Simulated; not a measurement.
# BaZn: candidate structures, part 2 of 2

Aim: relax 2 candidate structures of BaZn by the same steps and rank them by energy.

DFT PBE, scalar-relativistic, plane waves, PAW.

## Step 6: The relaxation (candidate B)

Contents of input.yaml:

```yaml
crystal:
  lattice:
    - [2.3416278342, -6.1784166843, 0.0]
    - [2.3416278342, 6.1784166843, 0.0]
    - [0.0, 0.0, 4.6516120491]
  atoms:
    - { symbol: Ba, position: [0.854, 0.146, 0.75] }
    - { symbol: Ba, position: [0.146, 0.854, 0.25] }
    - { symbol: Zn, position: [0.55, 0.45, 0.75] }
    - { symbol: Zn, position: [0.45, 0.55, 0.25] }
basis:
  ecutwfc: 420
kpoints:
  mp_grid: { grid: [10, 10, 10] }
hamiltonian:
  xc: pbe
scf:
  occupations: { method: gaussian, width: 0.1 }
output:
  forces: true
  stress: true
  eigenvalues: true
relax:
  adjacent_minimum: "off"
  f_tol: 0.01
  max_steps: 80
  cell: { stress_tol: 0.05 }
```

On the command line:

```console
dft run input.yaml --threads 1 --pin off --max-ram 2560MiB --backend cpu --events-out ev --progress --plain --runs-dir out
```

Output:

```text
Warning: RAYON_NUM_THREADS=1 ignored (pool sized by the plan → 1); use --threads N
Engine: dft, aarch64-unknown-linux-gnu
Pseudopotentials: kind: paw
Pseudopotential: Ba, paw, valence charge 10, recommended cutoff 420 eV (normal), Ba.paw
Pseudopotential: Zn, paw, valence charge 12, recommended cutoff 420 eV (normal), Zn.paw
Functional definition: PBE
  parameter kappa = 0.804
  parameter beta = 0.06672455060314922
  exchange = pbe_x(kappa = kappa, mu = beta*pi^2/3)
  correlation = pbe_c(beta = beta)
Crystal: 4 atoms, lattice volume = 134.595 Å³
Basis set: ecut = 420 eV, 2593 PW (Γ), exchange–correlation on 90×90×64 points (8 copies of the dense FFT grid, shifted against one another)
Bands: 27, of which v1, the nominal top of the filled ones, is band 22 counted from 1 (21 counted from 0)
Symmetry: 8 space group operations
Space group: Cmcm (ITA 63), of the structure as read, at distance tolerance 5.1e-5 Å
k-points: 186 of 1000
Non-local potential: Ba, projectors of the file, l = 0: 3, l = 1: 2, l = 2: 2, l = 3: 2
Non-local potential: Zn, projectors of the file, l = 0: 2, l = 1: 2, l = 2: 3, l = 3: 1
PAW form: soft (Blöchl's): semilocal exchange-correlation on the pseudo side does not see the compensation charge
PAW one-centre angular grid: Ba, 194 points (default); XC on 64 Gauss nodes
PAW one-centre angular grid: Zn, 590 points (default); XC on 64 Gauss nodes
Initial density: superposition of atomic densities (neutral atoms: chi_scale 0, normalization atom), corrected by the library's trained network
Initial wavefunctions: pseudopotential atomic-orbital guess
Functional: x = pbe(κ = 0.804, μ = 0.2195149727645171), c = pbe(β = 0.06672455060314922)
SCF iter   1: F=—  HF=-18537.765217 eV  |F-HF|=—  |Δ(HF+E_count)|=         —  Δρ=2.47e-3  dr2=9.68e-3  ethr=1.77e-3  ⟨swp⟩=8.7  Hψ=25407  notcnv=0
preconditioner: auto → Kerker (q_TF=auto, 2.264 Å⁻¹)  [metal: Δε(μ)=0.012 eV  Ē_g=9.250 eV  σ=0.100 eV  W_gap=0.07  n_scr=26 (ndim 8)  ℏωp=20.2 eV  f_vac=0.000  D(μ)=3.55/eV (n_scr^D=26)]
SCF iter   2: F=—  HF=-18537.763613 eV  |F-HF|=—  |Δ(HF+E_count)|=   1.60e-3  Δρ=1.70e-3  dr2=7.40e-3  ethr=2.20e-5  ⟨swp⟩=2.1  Hψ=9099  notcnv=0
SCF iter   3: F=—  HF=-18537.762705 eV  |F-HF|=—  |Δ(HF+E_count)|=   9.08e-4  Δρ=1.03e-3  dr2=2.69e-3  ethr=1.68e-5  ⟨swp⟩=2.0  Hψ=7168  notcnv=0
SCF iter   4: F=—  HF=-18537.762376 eV  |F-HF|=—  |Δ(HF+E_count)|=   3.29e-4  Δρ=4.67e-4  dr2=2.36e-4  ethr=6.12e-6  ⟨swp⟩=2.0  Hψ=5761  notcnv=0
SCF iter   5: F=—  HF=-18537.762355 eV  |F-HF|=—  |Δ(HF+E_count)|=   2.13e-5  Δρ=1.80e-4  dr2=4.35e-5  ethr=5.36e-7  ⟨swp⟩=2.0  Hψ=6869  notcnv=0
SCF iter   6: F=—  HF=-18537.762355 eV  |F-HF|=—  |Δ(HF+E_count)|=   5.89e-7  Δρ=3.75e-5  dr2=2.55e-6  ethr=9.88e-8  ⟨swp⟩=3.0  Hψ=8858  notcnv=0
SCF iter   7: F=—  HF=-18537.762355 eV  |F-HF|=—  |Δ(HF+E_count)|=   1.76e-7  Δρ=1.48e-5  dr2=3.01e-7  ethr=5.79e-9  ⟨swp⟩=2.0  Hψ=7619  notcnv=0
SCF iter   8: F=—  HF=-18537.762355 eV  |F-HF|=—  |Δ(HF+E_count)|=   7.51e-8  Δρ=1.08e-5  dr2=1.30e-7  ethr=2.27e-10  ⟨swp⟩=5.7  Hψ=21627  notcnv=0
SCF iter   9: F=-18537.762355 eV  HF=-18537.762355 eV  |F-HF|=1.60e-8  |Δ(HF+E_count)|=   3.01e-8  Δρ=3.71e-6  dr2=1.50e-8  ethr=2.27e-10  ⟨swp⟩=4.1  Hψ=16826  notcnv=0
SCF 1 converged in 9 iterations: F = -18537.762355 eV  dr2 = 1.50e-8
relax step   1: F+E_penalty+E_count = -18537.76235506 eV  Δ(F+E_penalty+E_count) = +0.000e0 eV  max|allowed force component| = 9.607e-2 eV/Å  Δτ_max = 0.0000 Å  P = +1.617 GPa  Ω = 134.595 Å³  (9 SCF iters, dr2 threshold 1.00e-7 eV, accepted)
Crystal: 4 atoms, lattice volume = 140.513 Å³
Basis set: ecut = 420 eV, 2735 PW (Γ), exchange–correlation on 90×90×64 points (8 copies of the dense FFT grid, shifted against one another)
Initial density: handed on by an earlier stage of this run
Initial wavefunctions: those handed on with the density
iter 1 solved again at ethr=1.79e-4 eV; its pass at ethr=3.10e-3 eV (dr2=7.87e-2 eV) is discarded
SCF iter   1: F=—  HF=-18537.838308 eV  |F-HF|=—  |Δ(HF+E_count)|=         —  Δρ=4.09e-3  dr2=7.95e-2  ethr=1.79e-4  ⟨swp⟩=1.0  Hψ=33245  notcnv=0
preconditioner: auto → Kerker (q_TF=auto, 2.248 Å⁻¹)  [metal: Δε(μ)=0.013 eV  Ē_g=9.360 eV  σ=0.100 eV  W_gap=0.08  n_scr=26 (ndim 8)  ℏωp=19.8 eV  f_vac=0.000  D(μ)=3.21/eV (n_scr^D=24)]
SCF iter   2: F=—  HF=-18537.827049 eV  |F-HF|=—  |Δ(HF+E_count)|=   1.13e-2  Δρ=1.85e-3  dr2=2.49e-2  ethr=1.79e-4  ⟨swp⟩=2.0  Hψ=6704  notcnv=0
SCF iter   3: F=—  HF=-18537.823222 eV  |F-HF|=—  |Δ(HF+E_count)|=   3.83e-3  Δρ=1.70e-3  dr2=8.29e-3  ethr=5.66e-5  ⟨swp⟩=2.0  Hψ=8272  notcnv=0
SCF iter   4: F=—  HF=-18537.821157 eV  |F-HF|=—  |Δ(HF+E_count)|=   2.07e-3  Δρ=3.44e-4  dr2=1.21e-4  ethr=1.88e-5  ⟨swp⟩=2.0  Hψ=7825  notcnv=0
SCF iter   5: F=—  HF=-18537.821217 eV  |F-HF|=—  |Δ(HF+E_count)|=   5.99e-5  Δρ=8.29e-5  dr2=5.76e-5  ethr=2.75e-7  ⟨swp⟩=2.0  Hψ=9139  notcnv=0
SCF iter   6: F=—  HF=-18537.821209 eV  |F-HF|=—  |Δ(HF+E_count)|=   8.31e-6  Δρ=2.93e-5  dr2=2.06e-6  ethr=1.31e-7  ⟨swp⟩=2.0  Hψ=5637  notcnv=0
SCF iter   7: F=-18537.821210 eV  HF=-18537.821210 eV  |F-HF|=6.41e-8  |Δ(HF+E_count)|=   9.47e-7  Δρ=9.04e-6  dr2=1.75e-7  ethr=9.09e-10  ⟨swp⟩=8.7  Hψ=29945  notcnv=0
SCF 2 converged in 7 iterations: F = -18537.821210 eV  dr2 = 1.75e-7
relax step   2: F+E_penalty+E_count = -18537.82120977 eV  Δ(F+E_penalty+E_count) = -5.885e-2 eV  max|allowed force component| = 5.821e-2 eV/Å  Δτ_max = 0.0356 Å  P = +0.616 GPa  Ω = 140.513 Å³  energy of the carried Pulay correction = -6.458e-4 eV  (7 SCF iters, dr2 threshold 4.00e-7 eV, accepted)
Crystal: 4 atoms, lattice volume = 144.513 Å³
Basis set: ecut = 420 eV, 2821 PW (Γ), exchange–correlation on 90×90×64 points (8 copies of the dense FFT grid, shifted against one another)
iter 1 solved again at ethr=2.99e-5 eV; its pass at ethr=3.10e-3 eV (dr2=1.32e-2 eV) is discarded
SCF iter   1: F=—  HF=-18537.845972 eV  |F-HF|=—  |Δ(HF+E_count)|=         —  Δρ=2.56e-3  dr2=1.33e-2  ethr=2.99e-5  ⟨swp⟩=2.0  Hψ=35835  notcnv=0
preconditioner: auto → Kerker (q_TF=auto, 2.238 Å⁻¹)  [metal: Δε(μ)=0.027 eV  Ē_g=9.282 eV  σ=0.100 eV  W_gap=0.15  n_scr=26 (ndim 8)  ℏωp=19.5 eV  f_vac=0.000  D(μ)=3.27/eV (n_scr^D=24)]
SCF iter   2: F=—  HF=-18537.843614 eV  |F-HF|=—  |Δ(HF+E_count)|=   2.36e-3  Δρ=9.14e-4  dr2=2.53e-3  ethr=2.99e-5  ⟨swp⟩=2.0  Hψ=7221  notcnv=0
SCF iter   3: F=—  HF=-18537.842998 eV  |F-HF|=—  |Δ(HF+E_count)|=   6.15e-4  Δρ=6.80e-4  dr2=1.18e-3  ethr=5.76e-6  ⟨swp⟩=2.0  Hψ=7486  notcnv=0
SCF iter   4: F=—  HF=-18537.842772 eV  |F-HF|=—  |Δ(HF+E_count)|=   2.26e-4  Δρ=1.90e-4  dr2=4.14e-5  ethr=2.69e-6  ⟨swp⟩=2.0  Hψ=7674  notcnv=0
SCF iter   5: F=—  HF=-18537.842790 eV  |F-HF|=—  |Δ(HF+E_count)|=   1.76e-5  Δρ=5.28e-5  dr2=4.43e-6  ethr=9.41e-8  ⟨swp⟩=2.0  Hψ=8969  notcnv=0
SCF iter   6: F=—  HF=-18537.842791 eV  |F-HF|=—  |Δ(HF+E_count)|=   8.84e-7  Δρ=2.02e-5  dr2=9.35e-7  ethr=1.01e-8  ⟨swp⟩=2.1  Hψ=8506  notcnv=0
SCF iter   7: F=-18537.842791 eV  HF=-18537.842791 eV  |F-HF|=9.27e-8  |Δ(HF+E_count)|=   1.45e-7  Δρ=7.20e-6  dr2=1.97e-7  ethr=9.09e-10  ⟨swp⟩=8.2  Hψ=29478  notcnv=0
SCF 3 converged in 7 iterations: F = -18537.842791 eV  dr2 = 1.97e-7
relax step   3: F+E_penalty+E_count = -18537.84279059 eV  Δ(F+E_penalty+E_count) = -2.158e-2 eV  max|allowed force component| = 1.630e-2 eV/Å  Δτ_max = 0.0142 Å  P = -0.122 GPa  Ω = 144.513 Å³  energy of the carried Pulay correction = -1.067e-3 eV  (7 SCF iters, dr2 threshold 4.00e-7 eV, accepted)
[... from here on, the SCF cycles and remarks between the steps are left out ...]
relax step   4: F+E_penalty+E_count = -18537.84835737 eV  Δ(F+E_penalty+E_count) = -5.567e-3 eV  max|allowed force component| = 6.707e-2 eV/Å  Δτ_max = 0.0027 Å  P = +0.006 GPa  Ω = 143.243 Å³  energy of the carried Pulay correction = -9.344e-4 eV  (6 SCF iters, dr2 threshold 4.00e-7 eV, accepted)
relax step   5: F+E_penalty+E_count = -18537.84645844 eV  Δ(F+E_penalty+E_count) = +1.899e-3 eV  max|allowed force component| = 1.120e-1 eV/Å  Δτ_max = 0.0746 Å  P = +0.112 GPa  Ω = 140.490 Å³  energy of the carried Pulay correction = -6.433e-4 eV  (8 SCF iters, dr2 threshold 2.81e-7 eV, rejected (line search))
relax step   6: F+E_penalty+E_count = -18537.85765623 eV  Δ(F+E_penalty+E_count) = -9.299e-3 eV  max|allowed force component| = 1.633e-2 eV/Å  Δτ_max = 0.0339 Å  P = +0.053 GPa  Ω = 142.002 Å³  energy of the carried Pulay correction = -8.039e-4 eV  (11 SCF iters, accepted)
relax step   7: F+E_penalty+E_count = -18537.86176979 eV  Δ(F+E_penalty+E_count) = -4.114e-3 eV  max|allowed force component| = 6.575e-3 eV/Å  Δτ_max = 0.0233 Å  P = +0.071 GPa  Ω = 141.489 Å³  energy of the carried Pulay correction = -7.496e-4 eV  (7 SCF iters, dr2 threshold 1.70e-7 eV, accepted)
relax step   8: F+E_penalty+E_count = -18537.86260503 eV  Δ(F+E_penalty+E_count) = -8.352e-4 eV  max|allowed force component| = 7.594e-3 eV/Å  Δτ_max = 0.0044 Å  P = +0.030 GPa  Ω = 141.853 Å³  energy of the carried Pulay correction = -7.881e-4 eV  (6 SCF iters, dr2 threshold 7.20e-8 eV, accepted)
relax step   9: F+E_penalty+E_count = -18537.86280254 eV  Δ(F+E_penalty+E_count) = -1.975e-4 eV  max|allowed force component| = 1.304e-3 eV/Å  Δτ_max = 0.0063 Å  P = +0.002 GPa  Ω = 142.038 Å³  energy of the carried Pulay correction = -8.077e-4 eV  (7 SCF iters, dr2 threshold 8.62e-9 eV, accepted)
relax step  10: F+E_penalty+E_count = -18537.86282083 eV  Δ(F+E_penalty+E_count) = -1.829e-5 eV  max|allowed force component| = 4.443e-3 eV/Å  Δτ_max = 0.0006 Å  P = +0.001 GPa  Ω = 142.067 Å³  energy of the carried Pulay correction = -8.107e-4 eV  (9 SCF iters, accepted)
relax step  11: F+E_penalty+E_count = -18537.86576451 eV  Δ(F+E_penalty+E_count) = -2.944e-3 eV  max|allowed force component| = 3.904e-3 eV/Å  Δτ_max = 0.0000 Å  P = +0.038 GPa  Ω = 142.067 Å³  stress off target by 1.01e-1 GPa  SCF on the basis re-selected at this cell (its energy is not comparable with the rows above)  (9 SCF iters)
relax step  12: F+E_penalty+E_count = -18537.86567886 eV  Δ(F+E_penalty+E_count) = +8.565e-5 eV  max|allowed force component| = 7.498e-3 eV/Å  Δτ_max = 0.0022 Å  P = -0.052 GPa  Ω = 142.682 Å³  energy of the carried Pulay correction = -6.542e-5 eV  (6 SCF iters, dr2 threshold 2.55e-8 eV, rejected (line search))
relax step  13: F+E_penalty+E_count = -18537.86582925 eV  Δ(F+E_penalty+E_count) = -6.475e-5 eV  max|allowed force component| = 6.721e-4 eV/Å  Δτ_max = 0.0011 Å  P = +0.021 GPa  Ω = 142.167 Å³  energy of the carried Pulay correction = -1.029e-5 eV  (9 SCF iters, accepted)
relax step  14: F+E_penalty+E_count = -18537.86599685 eV  Δ(F+E_penalty+E_count) = -1.676e-4 eV  max|allowed force component| = 5.703e-4 eV/Å  Δτ_max = 0.0025 Å  P = -0.009 GPa  Ω = 142.368 Å³  energy of the carried Pulay correction = -2.813e-5 eV  (7 SCF iters, dr2 threshold 1.41e-8 eV, accepted)
iter 1 solved again at ethr=4.33e-6 eV; its pass at ethr=3.10e-3 eV (dr2=1.91e-3 eV) is discarded
SCF iter   1: F=—  HF=-18537.865822 eV  |F-HF|=—  |Δ(HF+E_count)|=         —  Δρ=1.03e-4  dr2=3.45e-7  ethr=4.33e-6  ⟨swp⟩=2.4  Hψ=35457  notcnv=0
eigensolver tolerance schedule: the retry pair's looser diagonalisation over-reported the residual by 5524.98 of it (diagonalisation noise at an unbounded share of the residual, at the tolerance the schedule requests for it); recorded, not acted on — ethr = c·dr2/N_el stays at c = 1.0e-1
preconditioner: auto → Kerker (q_TF=auto, 2.243 Å⁻¹)  [metal: Δε(μ)=0.008 eV  Ē_g=9.251 eV  σ=0.100 eV  W_gap=0.05  n_scr=26 (ndim 8)  ℏωp=19.7 eV  f_vac=0.000  D(μ)=3.36/eV (n_scr^D=24)]
SCF iter   2: F=—  HF=-18537.865973 eV  |F-HF|=—  |Δ(HF+E_count)|=   1.51e-4  Δρ=5.23e-5  dr2=8.99e-8  ethr=7.84e-10  ⟨swp⟩=3.4  Hψ=11868  notcnv=0
SCF iter   3: F=—  HF=-18537.866024 eV  |F-HF|=—  |Δ(HF+E_count)|=   5.05e-5  Δρ=7.49e-6  dr2=1.54e-8  ethr=2.04e-10  ⟨swp⟩=2.0  Hψ=7474  notcnv=0
SCF iter   4: F=—  HF=-18537.866025 eV  |F-HF|=—  |Δ(HF+E_count)|=   6.37e-7  Δρ=1.86e-6  dr2=6.44e-10  ethr=3.50e-11  ⟨swp⟩=2.0  Hψ=7319  notcnv=0
SCF iter   5: F=—  HF=-18537.866025 eV  |F-HF|=—  |Δ(HF+E_count)|=   5.21e-8  Δρ=2.64e-7  dr2=4.58e-11  ethr=1.46e-12  ⟨swp⟩=2.0  Hψ=7057  notcnv=0
SCF iter   6: F=-18537.866025 eV  HF=-18537.866025 eV  |F-HF|=7.28e-12  |Δ(HF+E_count)|=  8.80e-10  Δρ=4.64e-8  dr2=9.57e-12  ethr=1.00e-12  ⟨swp⟩=4.8  Hψ=20102  notcnv=0
SCF 15 converged in 6 iterations: F = -18537.866025 eV  dr2 = 9.57e-12
relax step  15: F+E_penalty+E_count = -18537.86602463 eV  Δ(F+E_penalty+E_count) = -2.779e-5 eV  max|allowed force component| = 5.632e-4 eV/Å  Δτ_max = 0.0000 Å  P = -0.009 GPa  Ω = 142.368 Å³  stress off target by 1.81e-2 GPa  SCF on the basis re-selected at this cell (its energy is not comparable with the rows above)  (6 SCF iters)
basis re-selected at this cell: Δ(F+E_penalty+E_count) = -2.779e-5 eV, ΔP = -0.000 GPa vs the last step (what re-selecting the basis moved, of the pressure what is left beyond the Pulay correction that the steps carried, after the strain that the cell walked since its last selection, with what the two solves' SCF thresholds leave and, on support functions, any second-order correction that the steps lacked; it is no measure of the basis error at this ecutwfc). This SCF's stress stands 1.81e-2 GPa from its target on what of the cell is left free (relax.cell.stress_tol is 5.00e-2 GPa) and its largest allowed force component is 5.63e-4 eV/Å (relax.f_tol is 1.00e-2 eV/Å): within both
SCF converged after 6 iterations
Free energy (F): -18537.866025 eV
Harris-Foulkes:  -18537.866025 eV  (|F-HF|=7.28e-12)
Internal energy: -18537.849212 eV  (E = F + TS)
E sigma→0 (E₀):  -18537.857618 eV
Entropy (-TS):   -0.016813 eV (-4.203 meV/atom)
Fermi energy:    7.495805 eV
--- Per-component energies (eV) ---
  E_band       = -105.278767
  E_kinetic    = 596.178396
  E_local      = -4938.479506  (includes V_loc(G=0)·N_el)
  E_nonlocal   = 1333.465476
  E_hartree    = 2064.501807
  E_xc         = -609.303050
  E_vxc        = -373.265851  (∫ρ·V_xc dr)
  E_paw        = -14099.502012  (= ΣΔE_a)
  E_vpaw       = -852.180250  (= ΣTr[D̂ρ^β])
  E_aug_tail   = -0.000746  (compensation charges beyond the density's cutoff)
  E_ewald      = -2884.709577
  E_smearing   = -0.016813  (= −TS)
  E_closure    = 0.000000  (closes the sum)
  Σ components = -18537.866025   (vs F -18537.866025, Δ=0.00e0)
--- Forces (eV/Å), atoms counted from 1 ---
  atom   1  Ba     0.00000000     0.00028419     0.00000000
  atom   2  Ba     0.00000000    -0.00028419     0.00000000
  atom   3  Zn     0.00000000     0.00056316     0.00000000
  atom   4  Zn     0.00000000    -0.00056316     0.00000000
  max |Σ_I F_I| component: 1.08e-19 eV/Å
--- Stress (GPa, compression-positive) ---
       -0.007471       0.000000       0.000000
        0.000000      -0.018092       0.000000
        0.000000       0.000000      -0.001435
  P = ⅓ Tr σ = -0.0090 GPa (-0.090 kbar)
--- Band table (eV; the first three rows and the last of 186) ---
  k-point 0: bands = ["-21.0029", "-20.9161", "-6.4842", "-6.2589", "-6.2403", "-6.0575", "-5.9799", "-5.9710", "0.1875", "0.3282", "0.3701", "0.4245", "0.5221", "0.5747", "0.6154", "0.6505", "0.7014", "0.7781", "1.7084", "5.2904", "7.2656", "7.3949", "7.4753", "8.3646", "9.1145", "9.3658", "9.5009"]
  k-point 1: bands = ["-21.0000", "-20.9174", "-6.4707", "-6.2705", "-6.2340", "-6.0600", "-5.9982", "-5.9908", "0.1873", "0.3143", "0.3336", "0.4769", "0.5160", "0.5753", "0.5783", "0.7058", "0.7092", "0.7743", "1.7776", "5.3096", "7.2268", "7.2312", "7.5864", "8.2619", "8.8965", "9.1822", "9.4464"]
  k-point 2: bands = ["-20.9918", "-20.9214", "-6.4320", "-6.2986", "-6.2162", "-6.0703", "-6.0679", "-6.0229", "0.1831", "0.2472", "0.3485", "0.4994", "0.5291", "0.5428", "0.5895", "0.7362", "0.7621", "0.7768", "1.9889", "5.2632", "6.7685", "7.1581", "7.8942", "8.3441", "8.4351", "8.7371", "9.4605"]
  k-point 185: bands = ["-20.9508", "-20.9508", "-6.5371", "-6.5371", "-6.1303", "-6.1303", "-5.9883", "-5.9883", "0.1564", "0.1564", "0.4125", "0.4125", "0.5331", "0.5331", "0.6722", "0.6722", "0.8714", "0.8714", "3.6881", "3.6881", "6.7512", "6.7512", "8.0458", "8.0458", "9.0402", "9.0402", "9.5680"]
--- Relaxed structure (13 steps of the walk, 11 accepted, 2 SCFs on fresh bases) ---
  F+E_penalty+E_count = -18537.86602463 eV   max|allowed force component| = 5.632e-4 eV/Å   (the final SCF, on the basis selected at the relaxed cell)
  cell:  # Å, volume = 142.3684 Å³
    - [2.6309089935910044, -5.823803815625823, 0.0]
    - [2.6309089935910044, 5.823803815625823, 0.0]
    - [0.0, 0.0, 4.645912500567123]
  atoms:
    - { symbol: Ba, position: [0.8527893683860772, 0.14721063161392273, 0.75] }
    - { symbol: Ba, position: [0.14721063161392273, 0.8527893683860772, 0.24999999999999997] }
    - { symbol: Zn, position: [0.5490320942762327, 0.4509679057237678, 0.75] }
    - { symbol: Zn, position: [0.4509679057237678, 0.5490320942762327, 0.24999999999999997] }
```

Wall time 14 min (1 thread of Arm Neoverse V1, shared host); peak memory 0.8 GiB.

Relaxation path:

```
step  energy from step 1 (eV/cell)  largest force component (eV/Å)  pressure (GPa)  volume (Å³)
   1                        0.0000                          0.0961            1.62       134.59
   2                       -0.0589                          0.0582            0.62       140.51
   3                       -0.0804                          0.0163           -0.12       144.51
   4                       -0.0860                          0.0671            0.01       143.24
   5                       -0.0841                          0.1120            0.11       140.49
   6                       -0.0953                          0.0163            0.05       142.00
   7                       -0.0994                          0.0066            0.07       141.49
   8                       -0.1002                          0.0076            0.03       141.85
   9                       -0.1004                          0.0013            0.00       142.04
  10                       -0.1005                          0.0044            0.00       142.07
  11                       -0.1034                          0.0039            0.04       142.07
  12                       -0.1033                          0.0075           -0.05       142.68
  13                       -0.1035                          0.0007            0.02       142.17
  14                       -0.1036                          0.0006           -0.01       142.37
  15                       -0.1037                          0.0006           -0.01       142.37
```

Step 1 is the start. Steps 11, 15 each repeat the geometry before them on a plane-wave basis chosen anew, so the energy can jump there without any move. Steps 5, 12 were tried and not accepted.

Lengths and angles in the start's conventional setting:

|  | before | after | change |
| --- | --- | --- | --- |
| a (Å) | 4.683 | 5.262 | +12.4 % |
| b (Å) | 12.357 | 11.648 | -5.7 % |
| c (Å) | 4.652 | 4.646 | -0.1 % |
| volume (Å³/atom) | 33.65 | 35.59 | +5.8 % |
| shortest distance (Å) | 2.634 | 2.589 | -1.7 % |
| space group (0.01 Å) | Cmcm | Cmcm | same |

Forces and stress were held to the start's 8 operations: a distortion of lower symmetry was not tested.

## Step 7: Results

What follows sums up all 2 parts.

Formation energies count from the elements, computed with the same settings in runs not shown here.

| candidate | start | space group at the end | atoms | volume (Å³/atom) | energy above the lowest (meV/atom) | gap on the mesh (eV) | formation energy (eV/atom) |
| --- | --- | --- | --- | --- | --- | --- | --- |
| A | structure listed in a database for this formula (Pm-3m, No. 221) | Pm-3m | 2 | 34.45 | 0.0 | 0.00 | -0.181 |
| B | CrB type (Cmcm, No. 63) | Cmcm | 4 | 35.59 | 0.9 | 0.00 | -0.180 |

A and B end within 0.9 meV/atom of each other, too close to rank at this accuracy. Other structures, not tried here, may lie lower. With -0.18 eV/atom the lowest lies under the elements, which doesn't yet make it stable against other compounds of them.
